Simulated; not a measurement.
**Tl3S: relaxation of cell and atoms with PBE**

The system is Tl3S.

```xyz
4
Lattice="-2.3510 2.3510 5.1428 2.3510 -2.3510 5.1428 2.3510 2.3510 -5.1428" Properties=species:S:1:pos:R:3 pbc="T T T"
Tl    0.0000    0.0000    5.1428
Tl    2.3510    0.0000    2.5714
Tl    0.0000    2.3510    2.5714
S     0.0000    0.0000    0.0000
```

The cell comes from a database or a generator and needn't be the stable form of this composition.

- Program: an electronic-structure code
- Task: relaxation of cell and atoms
- Functional: PBE
- Potentials or basis: built-in PAW
- Cutoff: 420 eV (not typed: the program's choice for these potentials)
- k mesh: 8 × 8 × 8
- Occupations: fermi-dirac, width 0.05 eV
- Spin: no spin polarisation
- Target pressure: 10 GPa
- Target pressure (GPa): 10

```json
{
 "Relaxed volume": "23.51 Å³/atom",
 "Relaxed cell": "a = 5.751 Å, b = 5.751 Å, c = 5.751 Å, α = 134.90°, β = 134.90°, γ = 65.69°",
 "Space group after relaxing (to 0.05 Å)": "I4/mmm (No. 139)",
 "Energy change on relaxing (the enthalpy is what falls)": "+127.0 meV/atom",
 "Ionic steps": "6",
 "Pressure after relaxing": "10.0 GPa",
 "Band gap on the k mesh": "none (metal or under the smearing width)"
}
```

The path:
```
step  energy change (eV)  largest force (eV/Å)  volume (Å³)
   1              0.0000                0.0000       113.70
   2              0.2954                0.0000        98.01
   3              0.6002                0.0000        92.58
   4              0.4981                0.0000        94.13
   5              0.5043                0.0000        94.03
   6              0.5079                0.0000        94.03
```

Final structure:
```
CELL_PARAMETERS angstrom
-2.20571 2.20571 4.83196
2.20571 -2.20571 4.83196
2.20571 2.20571 -4.83196
ATOMIC_POSITIONS crystal
Tl 0.50000 0.50000 0.00000
Tl 0.25000 0.75000 0.50000
Tl 0.75000 0.25000 0.50000
S 0.00000 0.00000 0.00000
```

Levels at points of the mesh, in eV from the Fermi level:
| k point | band 18 | band 19 | band 20 | band 21 | band 22 | band 23 | band 24 | band 25 | band 26 | band 27 |
| --- | --- | --- | --- | --- | --- | --- | --- | --- | --- | --- |
| (0.00, 0.00, 0.00) | -3.92 | -3.49 | -2.49 | -2.49 | -2.24 | 0.23 | 0.23 | 0.71 | 2.52 | 4.42 |
| (0.00, 0.00, -0.50) | -6.09 | -5.23 | -4.54 | -4.19 | -1.52 | -0.46 | -0.28 | 2.14 | 3.55 | 6.05 |
| (0.00, -0.50, 0.00) | -6.78 | -4.99 | -1.95 | -1.43 | -0.54 | -0.53 | 1.34 | 3.30 | 3.92 | 3.93 |
| (-0.50, -0.50, -0.50) | -5.82 | -3.32 | -3.32 | -2.44 | -0.83 | 1.36 | 1.36 | 4.08 | 5.09 | 5.24 |

Run time: 33 s on 2 threads of Arm Neoverse V1, with other jobs on the host, peak memory 0.5 GiB.

Caveat: the volume moved by over 15 %; the plane-wave basis is chosen anew once the cell has moved, so the energies of steps on either side of that aren't comparable. Spin-orbit coupling is left out, which matters for the levels of Tl.
